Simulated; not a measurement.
ZnCdO2 under changes of volume

One of the cells (14.672 Å³/atom); the others are scaled copies at fixed shape and fractional positions:

```xyz
4
Lattice="3.4464 0.0000 0.0000 -1.7232 2.9847 0.0000 0.0000 0.0000 5.7053" Properties=species:S:1:pos:R:3 pbc="T T T"
Cd    1.7232    0.9949    2.7981
Zn    0.0000    0.0000    5.6878
O     0.0000    0.0000    3.7120
O     1.7232    0.9949    0.5591
```

The cell comes from a database or a generator and needn't be the stable form of this composition.

| Quantity | Value |
| --- | --- |
| Program | unnamed code |
| Functional | PBEsol |
| Potentials or basis | built-in PAW |
| Cutoff | 420 eV (not typed: the program's choice for these potentials) |
| k mesh | 9 × 9 × 5 |
| Occupations | fermi-dirac, width 0.05 eV |
| Spin | no spin polarisation |

```tsv
volume (Å³/atom)	energy over the lowest point (meV/atom)	pressure (GPa)	largest force (eV/Å)
13.792	0.00	0.3	0.100
14.085	1.83	-2.2	0.031
14.378	7.96	-4.4	0.070
14.672	17.93	-6.4	0.120
14.965	31.35	-8.2	0.166
15.259	47.72	-9.7	0.208
15.552	?	?	?
```

What does the run at 15.552 Å³/atom give?

Energy over the lowest point 66.83 meV/atom; pressure -11.1 GPa; largest force 0.247 eV/Å.

Worked out: A Birch-Murnaghan fit of order 3 (a polynomial in V^(-2/3)) to the other rows has its minimum at 13.82 Å³/atom with B0 = V·E''(V) = 124 GPa and B' = 4.8 at fixed shape and positions, which overstates the stiffness. It gives 66.73 meV/atom at 15.552 Å³/atom, against the run's 66.83, and -dE/dV = -11.1 GPa, against -11.1.

Energies are extrapolated to zero smearing.

Caveats: the PAW data sets come from PBE, with cores solved anew for the run's functional, which leaves a small shift of forces and pressure.

Cost: 7 timed runs behind this (PBEsol single point; inputs of 4 atoms) took 5.2 to 8.6 s of wall time each (median 7.1 s), on one thread of Intel Xeon at 2.3 GHz. Launch command: `dft run input.yaml --threads 1 --pin off --max-ram 3584MiB --backend cpu --events-out ev --progress --plain --runs-dir out`. The hosts were shared, and the program was a development build.
